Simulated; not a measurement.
# GaN2 (doublet): relaxing a cheap start

Aim: relax a generated start of GaN2 (doublet) and see which bonds hold.

Computed with an electronic-structure code, Gaussian basis. Level: UKS PBE0/def2-TZVP.

**1. The system as given**

3 atoms, charge 0, spin multiplicity 2.

Atoms are counted from 1 here; the program's logs count them from 0.

Bond lengths: N1–Ga2 1.824 Å, Ga2–N3 1.824 Å. Angles: N1–Ga2–N3 180.0°.

Coordinates:

```
N     0.00000    0.00000   -1.82418
Ga    0.00000    0.00000    0.00000
N     0.00000    0.00000    1.82418
```

The start was built by rule and, where that kept it together, relaxed with GFN2-xTB. Sticks and bond lists go by distance. No spin-orbit coupling is included. 

**2. The run**

Input file in.yaml:

```yaml
crystal:
  periodic: [false, false, false]
  atoms:
    - {symbol: N, position_ang: [0.000000, 0.000000, -1.824178]}
    - {symbol: Ga, position_ang: [0.000000, 0.000000, 0.000000]}
    - {symbol: N, position_ang: [0.000000, 0.000000, 1.824178]}
basis:
  gaussian: {orbitals: def2-TZVP}
magnetization: {spin_polarized: true, initial_magnetization: 1}
hamiltonian: {xc: pbe0}
relax: {f_tol: 0.004, max_steps: 80}
```

On the command line:

```sh
> dft run in.yaml --threads 1 --pin off --events-out ev --progress --plain --max-ram 2176MiB
```

The log of the run:

```text
Functional definition: PBE0
  name "PBE0"
  cite "Adamo & Barone, J. Chem. Phys. 110, 6158 (1999) doi:10.1063/1.478522"
  cite "Perdew, Burke & Ernzerhof, Phys. Rev. Lett. 77, 3865 (1996) doi:10.1103/PhysRevLett.77.3865"
  parent pbe
  parameter a = 0.25
  parameter kappa = 0.804
  parameter beta = 0.06672455060314922
  exchange = (1 - a)*pbe_x(kappa = kappa, mu = beta*pi^2/3) + a*exact_x
  correlation = pbe_c(beta = beta)
723 factors; their error is unknown
mean field evaluation 1: about -55334.2765 eV, gradient 3.7e1 eV
mean field evaluation 2: about -55315.3614 eV, gradient 7.3e1 eV
mean field evaluation 4: about -55339.9193 eV, gradient 1.5e0 eV
mean field evaluation 8: about -55339.9294 eV, gradient 2.9e-1 eV
mean field evaluation 16: about -55340.1217 eV, gradient 1.2e-4 eV
mean field evaluation 32: about -55341.2312 eV, gradient 7.3e0 eV
mean field evaluation 64: about -55341.3328 eV, gradient 5.7e-4 eV
mean field evaluation 96: about -55341.7896 eV, gradient 2.6e-5 eV
mean field -55341.78958040 eV, -2033.7732550672 hartree, gradient 2.6e-5 eV, S^2 1.769100; 10 other end points of the search recorded, 0 dependent functions left out
the calculation of the forces begins
reference -55341.78960364 eV, -2033.7732559216 hartree; 23, 22 occupied and 87, 88 virtual orbitals, 723 factors
WARN: the results are in doubt because the forces break the atoms' symmetry
relax step   1: F+E_penalty+E_count = -55341.78958040 eV  Δ(F+E_penalty+E_count) = +0.000e0 eV  max|allowed force component| = 1.961e0 eV/Å  Δτ_max = 0.0000 Å  (270 SCF iters, accepted)
these checks for a lower state are left out or cut short: starts, cluster_reference, orbital_swaps, neighbouring_geometries, increment
723 factors; their error is unknown
mean field -55341.83723097 eV, -2033.7750061937 hartree, gradient 2.6e-5 eV, S^2 1.753434; 1 other end points of the search recorded, 0 dependent functions left out
the calculation of the forces begins
reference -55341.83725402 eV, -2033.7750070408 hartree; 23, 22 occupied and 87, 88 virtual orbitals, 723 factors
relax step   2: F+E_penalty+E_count = -55341.83723097 eV  Δ(F+E_penalty+E_count) = -4.765e-2 eV  max|allowed force component| = 1.180e0 eV/Å  Δτ_max = 0.0205 Å  (111 SCF iters, accepted)
these checks for a lower state are left out or cut short: starts, cluster_reference, orbital_swaps, neighbouring_geometries, increment
723 factors; their error is unknown
mean field -55341.85568286 eV, -2033.7756842879 hartree, gradient 3.0e-5 eV, S^2 1.741503; 1 other end points of the search recorded, 0 dependent functions left out
the calculation of the forces begins
reference -55341.85570569 eV, -2033.7756851269 hartree; 23, 22 occupied and 87, 88 virtual orbitals, 723 factors
relax step   3: F+E_penalty+E_count = -55341.85568286 eV  Δ(F+E_penalty+E_count) = -1.845e-2 eV  max|allowed force component| = 2.839e-1 eV/Å  Δτ_max = 0.0251 Å  (110 SCF iters, accepted)
these checks for a lower state are left out or cut short: starts, cluster_reference, orbital_swaps, neighbouring_geometries, increment
723 factors; their error is unknown
mean field evaluation 128: about -55341.6616 eV, gradient 5.8e-1 eV
mean field -55341.85681684 eV, -2033.7757259611 hartree, gradient 2.5e-5 eV, S^2 1.743232; 1 other end points of the search recorded, 0 dependent functions left out
the calculation of the forces begins
reference -55341.85683970 eV, -2033.7757268012 hartree; 23, 22 occupied and 87, 88 virtual orbitals, 723 factors
relax step   4: F+E_penalty+E_count = -55341.85681684 eV  Δ(F+E_penalty+E_count) = -1.134e-3 eV  max|allowed force component| = 1.901e-2 eV/Å  Δτ_max = 0.0048 Å  (102 SCF iters, accepted)
these checks for a lower state are left out or cut short: starts, cluster_reference, orbital_swaps, neighbouring_geometries, increment
723 factors; their error is unknown
mean field -55341.85682312 eV, -2033.7757261917 hartree, gradient 5.6e-5 eV, S^2 1.743176; 1 other end points of the search recorded, 0 dependent functions left out
the calculation of the forces begins
reference -55341.85684597 eV, -2033.7757270316 hartree; 23, 22 occupied and 87, 88 virtual orbitals, 723 factors
relax step   5: F+E_penalty+E_count = -55341.85682312 eV  Δ(F+E_penalty+E_count) = -6.273e-6 eV  max|allowed force component| = 1.459e-3 eV/Å  Δτ_max = 0.0004 Å  (78 SCF iters, accepted)
723 factors; their error is unknown
mean field evaluation 160: about -55325.6387 eV, gradient 5.7e1 eV
mean field evaluation 192: about -55333.0803 eV, gradient 3.7e1 eV
mean field evaluation 224: about -55341.6527 eV, gradient 1.1e-5 eV
mean field -55341.85682312 eV, -2033.7757261917 hartree, gradient 5.6e-5 eV, S^2 1.743176; 11 other end points of the search recorded, 0 dependent functions left out
the calculation of the forces begins
reference -55341.85684597 eV, -2033.7757270316 hartree; 23, 22 occupied and 87, 88 virtual orbitals, 723 factors
Total energy: -55341.85684597 eV, -2033.7757270316 hartree
Atom 0 at    -0.000000    -0.000000    -1.791870 Å, force     0.000000    -0.000000    -0.000448 eV/Å
Atom 1 at     0.000000     0.000000    -0.037516 Å, force    -0.000000     0.000000    -0.001011 eV/Å
Atom 2 at    -0.000000    -0.000000     1.829385 Å, force     0.000000    -0.000000     0.001459 eV/Å
Dipole moment:     0.000000    -0.000000     0.422086 e Å
```

Wall time 53 s (1 thread of Intel Xeon 6975P-C, shared host); peak memory 0.34 GiB.

The steps of the relaxation:

| step | energy from step 1 (eV) | largest force component (eV/Å) |
| --- | --- | --- |
| 1 | 0.0000 | 1.9605 |
| 2 | -0.0477 | 1.1802 |
| 3 | -0.0661 | 0.2839 |
| 4 | -0.0672 | 0.0190 |
| 5 | -0.0672 | 0.0015 |

Distances of close pairs at the start and the end, largest changes first:

| bond | before (Å) | after (Å) | change (Å) |
| --- | --- | --- | --- |
| N1–Ga2 | 1.824 | 1.754 | -0.070 |
| Ga2–N3 | 1.824 | 1.867 | +0.043 |

Mulliken charges at the end point, from the report:

| atom | value (e) |
| --- | --- |
| N1 | -0.29 |
| Ga2 | 0.44 |
| N3 | -0.15 |

At the end: Bond lengths: N1–Ga2 1.754 Å, Ga2–N3 1.867 Å. Angles: N1–Ga2–N3 180.0°.

**3. Results**

```
                  quantity           value
                     steps               5
             energy gained        0.067 eV
shift from the start (rms)         0.029 Å
              total energy  -55341.8568 eV
             dipole moment          2.03 D
                      ⟨S²⟩           1.743
```

What this shows: The bonds of the start are those of the end. N1–Ga2 went from 1.824 to 1.754 Å. The determinant is spin-contaminated (excess 0.99). No vibrations were run, so this is a stationary point, not a proven minimum, and this spin need not be the ground state's.
